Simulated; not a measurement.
# CHBe (doublet): the correlation ladder at angle Be2–C1–H3 = 143.4°, 6-31G

How much of the correlation energy of CHBe (doublet) does each wave-function method recover here?

Program: an electronic-structure code, Gaussian basis. Level of theory: 6-31G, core rule «outside noble gas», up to 2 orbitals frozen. These are calculated values, not measurements.

To be run: UHF; CCSD(T) on ROHF; CCSD(T) on UHF; BCCD(T) on ROHF; CISD; CCSDT(Q) on ROHF; CCSDT(Q) on UHF; CCSDTQ on ROHF; CCSDTQ on UHF; CASSCF and MRCISD+Q, 3 electrons in 3 orbitals; CASSCF and NEVPT2, 3 electrons in 3 orbitals; Full CI.

27 further runs of the same task are left out: 15 for a known fault of the program, 12 that didn't finish.

### Step 1. The geometry

The geometry derives from a PBE0/def2-TZVP stationary point (not a proven minimum). One angle is set to the value named; bond lengths are kept.

3 atoms, charge 0, spin multiplicity 2.

Atoms are counted from 1 here; the program's logs count them from 0.

Bond lengths: C1–Be2 1.624 Å, C1–H3 1.082 Å. Angles: Be2–C1–H3 143.4°.

Geometry (Å):

```xyz
3
CHBe
C    -0.2242    0.0000    0.5838
Be    0.2858    0.0000   -0.9582
H     0.1155    0.0000    1.6108
```

In the tables R marks a restricted open-shell determinant and U an unrestricted one; 'pair' is the active space of 3 electrons in 3 orbitals; energies count from the table's Hartree-Fock row.

### Step 2. UHF

in.yaml reads:

```yaml
crystal:
  periodic: [false, false, false]
  atoms:
    - {symbol: C, position_ang: [-0.224160, 0.000000, 0.583825]}
    - {symbol: Be, position_ang: [0.285826, 0.000000, -0.958232]}
    - {symbol: H, position_ang: [0.115485, 0.000000, 1.610819]}
basis:
  gaussian: {orbitals: 6-31G}
magnetization: {spin_polarized: true, initial_magnetization: 1}
hamiltonian: {xc: hf}
output: {orbitals: {seedname: orbitals}}
```

Command:

```bash
> dft run in.yaml --threads 1 --pin off --events-out ev --progress --plain --max-ram 2393MiB
```

Standard output:

```text
Functional definition: HF
  name "HF"
  cite "Fock, Z. Phys. 61, 126 (1930) doi:10.1007/BF01340294"
  parent pbe
  exchange = exact_x
  correlation = 0
284 factors; integrals over basis functions are off by at most 2.6e-4 eV
mean field evaluation 1: about -1436.3738 eV, gradient 1.3e1 eV
mean field evaluation 2: about -1436.3743 eV, gradient 1.3e1 eV
mean field evaluation 4: about -1438.1340 eV, gradient 2.2e0 eV
mean field evaluation 8: about -1438.1151 eV, gradient 3.0e-1 eV
mean field evaluation 16: about -1440.5990 eV, gradient 2.7e-4 eV
mean field evaluation 32: about -1439.8299 eV, gradient 1.3e0 eV
mean field evaluation 64: about -1439.5406 eV, gradient 2.3e0 eV
mean field evaluation 96: about -1438.1050 eV, gradient 9.1e-1 eV
mean field -1440.59896075 eV, -52.9410353346 hartree, gradient 1.6e-5 eV, S^2 1.752470; 5 other end points of the search recorded, 0 dependent functions left out
reference -1440.59896075 eV, -52.9410353346 hartree; 6, 5 occupied and 14, 15 virtual orbitals, 284 factors
Total energy: -1440.59896075 eV, -52.9410353346 hartree
```

Run time: 0.12 s. Hardware: 1 thread of AMD EPYC 9B45, shared host.

From the report: ⟨S²⟩ of the determinant 1.752 (pure doublet: 0.75). The determinant is far from a pure spin state, so its energy mixes those of several spin states (harmless only where they are near-degenerate, as at dissociation).

### Step 3. CCSD(T) on ROHF

in.yaml, as its differences from that of step 2:

```diff
@@ -8,4 +8,3 @@
   gaussian: {orbitals: 6-31G}
-magnetization: {spin_polarized: true, initial_magnetization: 1}
-hamiltonian: {xc: hf}
-output: {orbitals: {seedname: orbitals}}
+magnetization: {spin_polarized: false, initial_magnetization: 1}
+correlation: {method: ccsd_t, electrons: outside_noble_gas}
```

Same command.

Standard output (excerpt; [...] marks lines left out):

```text
Functional definition: HF
  name "HF"
  cite "Fock, Z. Phys. 61, 126 (1930) doi:10.1007/BF01340294"
  parent pbe
[...]
284 factors; integrals over basis functions are off by at most 2.6e-4 eV
[...]
mean field -1438.63942819 eV, -52.8690238413 hartree, gradient 6.8e-6 eV, S^2 0.750000; 13 other end points of the search recorded, 0 dependent functions left out
[...]
determinant -1438.63942819 eV, -52.8690238413 hartree, with singles and doubles -1441.17742085 eV, -52.9622933510 hartree
determinant -1438.25749626 eV, -52.8549881017 hartree, with singles and doubles -1441.09715360 eV, -52.9593435842 hartree
determinant -1438.08520105 eV, -52.8486563696 hartree, with singles and doubles -1442.10040834 eV, -52.9962125159 hartree
determinant -1437.84548265 eV, -52.8398468807 hartree, with singles and doubles -1441.36839556 eV, -52.9693115421 hartree
determinant -1435.20242449 eV, -52.7427162847 hartree, with singles and doubles -1438.15865877 eV, -52.8513558907 hartree
unrestricted determinant -1440.59896075 eV, -52.9410353346 hartree, S^2 1.7525
2 core orbitals not correlated: weight in the atoms' cores, before any rotation towards them, 1.000 or more for the frozen orbitals, at most 0.000 for the correlated occupied ones
reference -1438.08520105 eV, -52.8486563696 hartree; 4, 3 occupied and 14, 15 virtual orbitals, 284 factors
second order -3.08898551 eV of doubles, -0.02221252 eV of singles
cycle   1  -4.04047101 eV  change   -2.5e-2 eV  update   4.7e-2
[...]
cycle  35  -4.58154789 eV  change    6.2e-6 eV  update   3.8e-6
perturbative correction -0.46638069 eV, -0.0171391741 hartree
WARN: the results are in doubt because among natural orbitals the method converges to other amplitudes
Total energy: -1443.13312963 eV, -53.0341643231 hartree
In doubt: among natural orbitals the method converges to other amplitudes
```

Wall time 0.51 s (1 thread of AMD EPYC 9B45, shared host).

From the report: correlation -5.0479 eV; T1 0.485; largest double amplitude 0.52. Mind the lines of doubt at the end of the log.

### Step 4. CCSD(T) on UHF

in.yaml, as its differences from that of step 3:

```diff
@@ -8,3 +8,3 @@
   gaussian: {orbitals: 6-31G}
-magnetization: {spin_polarized: false, initial_magnetization: 1}
+magnetization: {spin_polarized: true, initial_magnetization: 1}
 correlation: {method: ccsd_t, electrons: outside_noble_gas}
```

Launched as before.

Standard output (excerpt; [...] marks lines left out):

```text
Functional definition: HF
  name "HF"
  cite "Fock, Z. Phys. 61, 126 (1930) doi:10.1007/BF01340294"
  parent pbe
[...]
284 factors; integrals over basis functions are off by at most 2.6e-4 eV
[...]
mean field -1440.59896075 eV, -52.9410353346 hartree, gradient 4.4e-6 eV, S^2 1.752470; 16 other end points of the search recorded, 0 dependent functions left out
determinant -1440.59896075 eV, -52.9410353346 hartree, with singles and doubles -1442.63234550 eV, -53.0157608458 hartree
determinant -1439.86159119 eV, -52.9139375030 hartree, with singles and doubles -1442.32742009 eV, -53.0045550436 hartree
determinant -1439.77320799 eV, -52.9106894803 hartree, with singles and doubles -1442.24479401 eV, -53.0015185911 hartree
determinant -1438.65644119 eV, -52.8696490573 hartree, with singles and doubles -1441.17877207 eV, -52.9623430074 hartree
[...]
determinant -1439.86159119 eV, -52.9139375030 hartree, with singles and doubles -1442.43919244 eV, -53.0086626019 hartree
determinant -1439.77320799 eV, -52.9106894803 hartree, with singles and doubles -1442.40146523 eV, -53.0072761524 hartree
determinant -1438.12025219 eV, -52.8499444750 hartree, with singles and doubles -1442.06111436 eV, -52.9947684884 hartree
2 core orbitals not correlated: weight in the atoms' cores, before any rotation towards them, 1.000 or more for the frozen orbitals, at most 0.000 for the correlated occupied ones
reference -1440.59896075 eV, -52.9410353346 hartree; 4, 3 occupied and 14, 15 virtual orbitals, 284 factors
second order -1.56256903 eV of doubles, -0.00000000 eV of singles
cycle   1  -2.04743702 eV  change   -2.3e-6 eV  update   4.0e-6
[...]
cycle   3  -2.04744375 eV  change   -1.6e-6 eV  update   1.6e-6
perturbative correction -0.05536729 eV, -0.0020347103 hartree
WARN: the results are in doubt because among natural orbitals full CI differs from the method by +0.145 eV
Total energy: -1442.70177179 eV, -53.0183122150 hartree
In doubt: among natural orbitals full CI differs from the method by +0.145 eV
```

It took 0.63 s on 1 thread of AMD EPYC 9B45, shared host.

From the report: ⟨S²⟩ of the determinant 1.752 (pure doublet: 0.75); correlation -2.1028 eV; T1 0.021; largest double amplitude 0.12. The determinant is far from a pure spin state, so its energy mixes those of several spin states (harmless only where they are near-degenerate, as at dissociation). The program marks this result as in doubt; its last lines say why.

### Step 5. BCCD(T) on ROHF

in.yaml, as its differences from that of step 4:

```diff
@@ -8,3 +8,3 @@
   gaussian: {orbitals: 6-31G}
-magnetization: {spin_polarized: true, initial_magnetization: 1}
-correlation: {method: ccsd_t, electrons: outside_noble_gas}
+magnetization: {spin_polarized: false, initial_magnetization: 1}
+correlation: {method: bccd_t, electrons: outside_noble_gas}
```

The command is unchanged.

Standard output (excerpt; [...] marks lines left out):

```text
Functional definition: HF
  name "HF"
  cite "Fock, Z. Phys. 61, 126 (1930) doi:10.1007/BF01340294"
  parent pbe
[...]
284 factors; integrals over basis functions are off by at most 2.6e-4 eV
[...]
mean field -1438.63942819 eV, -52.8690238413 hartree, gradient 6.8e-6 eV, S^2 0.750000; 13 other end points of the search recorded, 0 dependent functions left out
[...]
determinant -1438.63942819 eV, -52.8690238413 hartree, with singles and doubles -1441.17742085 eV, -52.9622933510 hartree
determinant -1438.25749626 eV, -52.8549881017 hartree, with singles and doubles -1441.09715360 eV, -52.9593435842 hartree
determinant -1438.08520105 eV, -52.8486563696 hartree, with singles and doubles -1442.10040834 eV, -52.9962125159 hartree
determinant -1437.84548265 eV, -52.8398468807 hartree, with singles and doubles -1441.36839556 eV, -52.9693115421 hartree
determinant -1435.20242449 eV, -52.7427162847 hartree, with singles and doubles -1438.15865877 eV, -52.8513558907 hartree
unrestricted determinant -1440.59896075 eV, -52.9410353346 hartree, S^2 1.7525
2 core orbitals not correlated: weight in the atoms' cores, before any rotation towards them, 1.000 or more for the frozen orbitals, at most 0.000 for the correlated occupied ones
reference -1438.08520105 eV, -52.8486563696 hartree; 4, 3 occupied and 14, 15 virtual orbitals, 284 factors
second order -3.08898551 eV of doubles, -0.02221252 eV of singles
cycle   1  -4.12721401 eV  change   -1.1e-1 eV  update   9.9e-2
[...]
cycle  32  -4.55338980 eV  change   -4.6e-6 eV  update   4.1e-6
perturbative correction -0.06047257 eV, -0.0022223259 hartree
WARN: the results are in doubt because among natural orbitals full CI differs from the method by +0.279 eV
Total energy: -1442.69906342 eV, -53.0182126842 hartree
In doubt: among natural orbitals full CI differs from the method by +0.279 eV
```

Run time: 0.66 s. Hardware: 1 thread of AMD EPYC 9B45, shared host.

From the report: correlation -4.6139 eV; largest double amplitude 0.12. Mind the lines of doubt at the end of the log.

### Step 6. CISD

in.yaml, as its differences from that of step 5:

```diff
@@ -9,2 +9,2 @@
 magnetization: {spin_polarized: false, initial_magnetization: 1}
-correlation: {method: bccd_t, electrons: outside_noble_gas}
+correlation: {active_space: {ras: {orbitals: [3, 1, 14], electrons: 7, max_holes: 2, max_particles: 2}, fixed_orbitals: true}}
```

The command is unchanged.

Standard output (excerpt; [...] marks lines left out):

```text
Functional definition: HF
  name "HF"
  cite "Fock, Z. Phys. 61, 126 (1930) doi:10.1007/BF01340294"
  parent pbe
[...]
284 factors; integrals over basis functions are off by at most 2.6e-4 eV
[...]
mean field -1438.63942819 eV, -52.8690238413 hartree, gradient 6.8e-6 eV, S^2 0.750000; 12 other end points of the search recorded, 0 dependent functions left out
reference -1438.63942819 eV, -52.8690238413 hartree; 6, 5 occupied and 14, 15 virtual orbitals, 284 factors
state -1441.18653425 eV, -52.9626282625 hartree
Total energy: -1441.18653425 eV, -52.9626282625 hartree
```

It took 0.27 s on 1 thread of AMD EPYC 9B45, shared host.

From the report: 2,008 determinants.

### Step 7. CCSDT(Q) on ROHF

in.yaml, as its differences from that of step 6:

```diff
@@ -9,2 +9,2 @@
 magnetization: {spin_polarized: false, initial_magnetization: 1}
-correlation: {active_space: {ras: {orbitals: [3, 1, 14], electrons: 7, max_holes: 2, max_particles: 2}, fixed_orbitals: true}}
+correlation: {method: ccsdt_q, electrons: outside_noble_gas}
```

The command is unchanged.

Standard output (excerpt; [...] marks lines left out):

```text
Functional definition: HF
  name "HF"
  cite "Fock, Z. Phys. 61, 126 (1930) doi:10.1007/BF01340294"
  parent pbe
[...]
451 factors; integrals over basis functions are off by at most 2.6e-7 eV
[...]
mean field -1438.63943284 eV, -52.8690240122 hartree, gradient 6.8e-6 eV, S^2 0.750000; 13 other end points of the search recorded, 0 dependent functions left out
[...]
determinant -1438.63943284 eV, -52.8690240122 hartree, with singles and doubles -1441.17744399 eV, -52.9622942014 hartree
determinant -1438.25749229 eV, -52.8549879558 hartree, with singles and doubles -1441.09715854 eV, -52.9593437655 hartree
determinant -1438.08520504 eV, -52.8486565159 hartree, with singles and doubles -1442.10041635 eV, -52.9962128102 hartree
determinant -1437.84548262 eV, -52.8398468796 hartree, with singles and doubles -1441.36840662 eV, -52.9693119488 hartree
determinant -1435.20243272 eV, -52.7427165874 hartree, with singles and doubles -1438.15870566 eV, -52.8513576140 hartree
unrestricted determinant -1440.59896431 eV, -52.9410354655 hartree, S^2 1.7525
2 core orbitals not correlated: weight in the atoms' cores, before any rotation towards them, 1.000 or more for the frozen orbitals, at most 0.000 for the correlated occupied ones
reference -1438.08520504 eV, -52.8486565159 hartree; 4, 3 occupied and 14, 15 virtual orbitals, 451 factors
second order -3.08902227 eV of doubles, -0.02221230 eV of singles
cycle   1  -3.40564041 eV  change   -2.9e-1 eV  update   1.3e-1
[...]
cycle  51  -4.50454127 eV  change   -1.8e-7 eV  update   1.3e-7
perturbative correction -0.02160465 eV, -0.0007939561 hartree
WARN: these amplitudes may be one of several solutions (largest doubles amplitude 0.64, level shift 0.00 eV)
Total energy: -1442.61135095 eV, -53.0149893104 hartree
```

It took 1.9 s on 1 thread of AMD EPYC 9B45, shared host.

From the report: correlation -4.5261 eV; T1 0.173; largest double amplitude 0.64. The report flags that the cluster equations may have other roots.

### Step 8. CCSDT(Q) on UHF

in.yaml, as its differences from that of step 7:

```diff
@@ -8,3 +8,3 @@
   gaussian: {orbitals: 6-31G}
-magnetization: {spin_polarized: false, initial_magnetization: 1}
+magnetization: {spin_polarized: true, initial_magnetization: 1}
 correlation: {method: ccsdt_q, electrons: outside_noble_gas}
```

Same command.

Standard output (excerpt; [...] marks lines left out):

```text
Functional definition: HF
  name "HF"
  cite "Fock, Z. Phys. 61, 126 (1930) doi:10.1007/BF01340294"
  parent pbe
[...]
451 factors; integrals over basis functions are off by at most 2.6e-7 eV
[...]
mean field -1440.59896431 eV, -52.9410354655 hartree, gradient 4.4e-6 eV, S^2 1.752470; 16 other end points of the search recorded, 0 dependent functions left out
determinant -1440.59896431 eV, -52.9410354655 hartree, with singles and doubles -1442.63236321 eV, -53.0157614968 hartree
determinant -1439.86159627 eV, -52.9139376895 hartree, with singles and doubles -1442.32743624 eV, -53.0045556371 hartree
determinant -1439.77321463 eV, -52.9106897245 hartree, with singles and doubles -1442.24481158 eV, -53.0015192368 hartree
determinant -1438.65644607 eV, -52.8696492366 hartree, with singles and doubles -1441.17879617 eV, -52.9623438930 hartree
determinant -1438.31594060 eV, -52.8571358916 hartree, with singles and doubles -1441.32444411 eV, -52.9676963561 hartree
[...]
determinant -1439.77321463 eV, -52.9106897245 hartree, with singles and doubles -1442.40148716 eV, -53.0072769582 hartree
determinant -1438.12025601 eV, -52.8499446154 hartree, with singles and doubles -1442.06112404 eV, -52.9947688442 hartree
2 core orbitals not correlated: weight in the atoms' cores, before any rotation towards them, 1.000 or more for the frozen orbitals, at most 0.000 for the correlated occupied ones
reference -1440.59896431 eV, -52.9410354655 hartree; 4, 3 occupied and 14, 15 virtual orbitals, 451 factors
second order -1.56259378 eV of doubles, -0.00000000 eV of singles
cycle   1  -1.84968181 eV  change   -2.9e-1 eV  update   5.0e-2
[...]
perturbative correction -0.02163227 eV, -0.0007949713 hartree
the amplitudes ended above the screening CCSD energy; trying again from the screening CCSD amplitudes
[...]
cycle  11  -1.98566129 eV  change    5.2e-7 eV  update   2.8e-7
WARN: the amplitudes ended 0.062 eV above the screening CCSD of this reference; another start, from that CCSD's amplitudes, converged but did not end clearly lower
Total energy: -1442.60625824 eV, -53.0148021565 hartree
```

Wall time 5.5 s (1 thread of AMD EPYC 9B45, shared host).

From the report: ⟨S²⟩ of the determinant 1.752 (pure doublet: 0.75); correlation -2.0073 eV; T1 0.065; largest double amplitude 0.43. The determinant is far from a pure spin state, so its energy mixes those of several spin states (harmless only where they are near-degenerate, as at dissociation). The report marks this result as in doubt.

### Step 9. CCSDTQ on ROHF

in.yaml, as its differences from that of step 8:

```diff
@@ -8,3 +8,3 @@
   gaussian: {orbitals: 6-31G}
-magnetization: {spin_polarized: true, initial_magnetization: 1}
-correlation: {method: ccsdt_q, electrons: outside_noble_gas}
+magnetization: {spin_polarized: false, initial_magnetization: 1}
+correlation: {method: ccsdtq, electrons: outside_noble_gas}
```

Same command.

Standard output (excerpt; [...] marks lines left out):

```text
Functional definition: HF
  name "HF"
  cite "Fock, Z. Phys. 61, 126 (1930) doi:10.1007/BF01340294"
  parent pbe
[...]
451 factors; integrals over basis functions are off by at most 2.6e-7 eV
[...]
mean field -1438.63943284 eV, -52.8690240122 hartree, gradient 6.8e-6 eV, S^2 0.750000; 13 other end points of the search recorded, 0 dependent functions left out
[...]
determinant -1438.63943284 eV, -52.8690240122 hartree, with singles and doubles -1441.17744399 eV, -52.9622942014 hartree
determinant -1438.25749229 eV, -52.8549879558 hartree, with singles and doubles -1441.09715854 eV, -52.9593437655 hartree
determinant -1438.08520504 eV, -52.8486565159 hartree, with singles and doubles -1442.10041635 eV, -52.9962128102 hartree
determinant -1437.84548262 eV, -52.8398468796 hartree, with singles and doubles -1441.36840662 eV, -52.9693119488 hartree
determinant -1435.20243272 eV, -52.7427165874 hartree, with singles and doubles -1438.15870566 eV, -52.8513576140 hartree
unrestricted determinant -1440.59896431 eV, -52.9410354655 hartree, S^2 1.7525
2 core orbitals not correlated: weight in the atoms' cores, before any rotation towards them, 1.000 or more for the frozen orbitals, at most 0.000 for the correlated occupied ones
reference -1438.08520504 eV, -52.8486565159 hartree; 4, 3 occupied and 14, 15 virtual orbitals, 451 factors
second order -3.08902227 eV of doubles, -0.02221230 eV of singles
cycle   1  -3.40564041 eV  change   -2.9e-1 eV  update   1.3e-1
[...]
cycle  51  -4.51568723 eV  change   -3.3e-7 eV  update   4.3e-7
WARN: these amplitudes may be one of several solutions (largest doubles amplitude 0.63, level shift 0.00 eV)
Total energy: -1442.60089226 eV, -53.0146049606 hartree
```

Run time: 18 s. Hardware: 1 thread of AMD EPYC 9B45, shared host.

From the report: correlation -4.5157 eV; T1 0.176; largest double amplitude 0.63. The report flags that the cluster equations may have other roots.

### Step 10. CCSDTQ on UHF

in.yaml, as its differences from that of step 9:

```diff
@@ -8,3 +8,3 @@
   gaussian: {orbitals: 6-31G}
-magnetization: {spin_polarized: false, initial_magnetization: 1}
+magnetization: {spin_polarized: true, initial_magnetization: 1}
 correlation: {method: ccsdtq, electrons: outside_noble_gas}
```

Same command.

Standard output (excerpt; [...] marks lines left out):

```text
Functional definition: HF
  name "HF"
  cite "Fock, Z. Phys. 61, 126 (1930) doi:10.1007/BF01340294"
  parent pbe
[...]
451 factors; integrals over basis functions are off by at most 2.6e-7 eV
[...]
mean field -1440.59896431 eV, -52.9410354655 hartree, gradient 4.4e-6 eV, S^2 1.752470; 16 other end points of the search recorded, 0 dependent functions left out
determinant -1440.59896431 eV, -52.9410354655 hartree, with singles and doubles -1442.63236321 eV, -53.0157614968 hartree
determinant -1439.86159627 eV, -52.9139376895 hartree, with singles and doubles -1442.32743624 eV, -53.0045556371 hartree
determinant -1439.77321463 eV, -52.9106897245 hartree, with singles and doubles -1442.24481158 eV, -53.0015192368 hartree
determinant -1438.65644607 eV, -52.8696492366 hartree, with singles and doubles -1441.17879617 eV, -52.9623438930 hartree
determinant -1438.31594060 eV, -52.8571358916 hartree, with singles and doubles -1441.32444411 eV, -52.9676963561 hartree
[...]
determinant -1439.86159627 eV, -52.9139376895 hartree, with singles and doubles -1442.43921421 eV, -53.0086634017 hartree
determinant -1439.77321463 eV, -52.9106897245 hartree, with singles and doubles -1442.40148716 eV, -53.0072769582 hartree
determinant -1438.12025601 eV, -52.8499446154 hartree, with singles and doubles -1442.06112404 eV, -52.9947688442 hartree
2 core orbitals not correlated: weight in the atoms' cores, before any rotation towards them, 1.000 or more for the frozen orbitals, at most 0.000 for the correlated occupied ones
reference -1440.59896431 eV, -52.9410354655 hartree; 4, 3 occupied and 14, 15 virtual orbitals, 451 factors
second order -1.56259378 eV of doubles, -0.00000000 eV of singles
cycle   1  -1.84968181 eV  change   -2.9e-1 eV  update   5.0e-2
[...]
the amplitudes ended above the screening CCSD energy; trying again from the screening CCSD amplitudes
[...]
cycle  12  -2.00420342 eV  change    1.7e-7 eV  update   7.6e-8
WARN: the amplitudes ended 0.043 eV above the screening CCSD of this reference; another start, from that CCSD's amplitudes, converged but did not end clearly lower
Total energy: -1442.60316705 eV, -53.0146885577 hartree
```

Run time: 49 s. Hardware: 1 thread of AMD EPYC 9B45, shared host.

From the report: ⟨S²⟩ of the determinant 1.752 (pure doublet: 0.75); correlation -2.0042 eV; T1 0.059; largest double amplitude 0.38. The determinant is far from a pure spin state, so its energy mixes those of several spin states (harmless only where they are near-degenerate, as at dissociation). The report marks this result as in doubt.

(Part 1 of 2 ends here.)
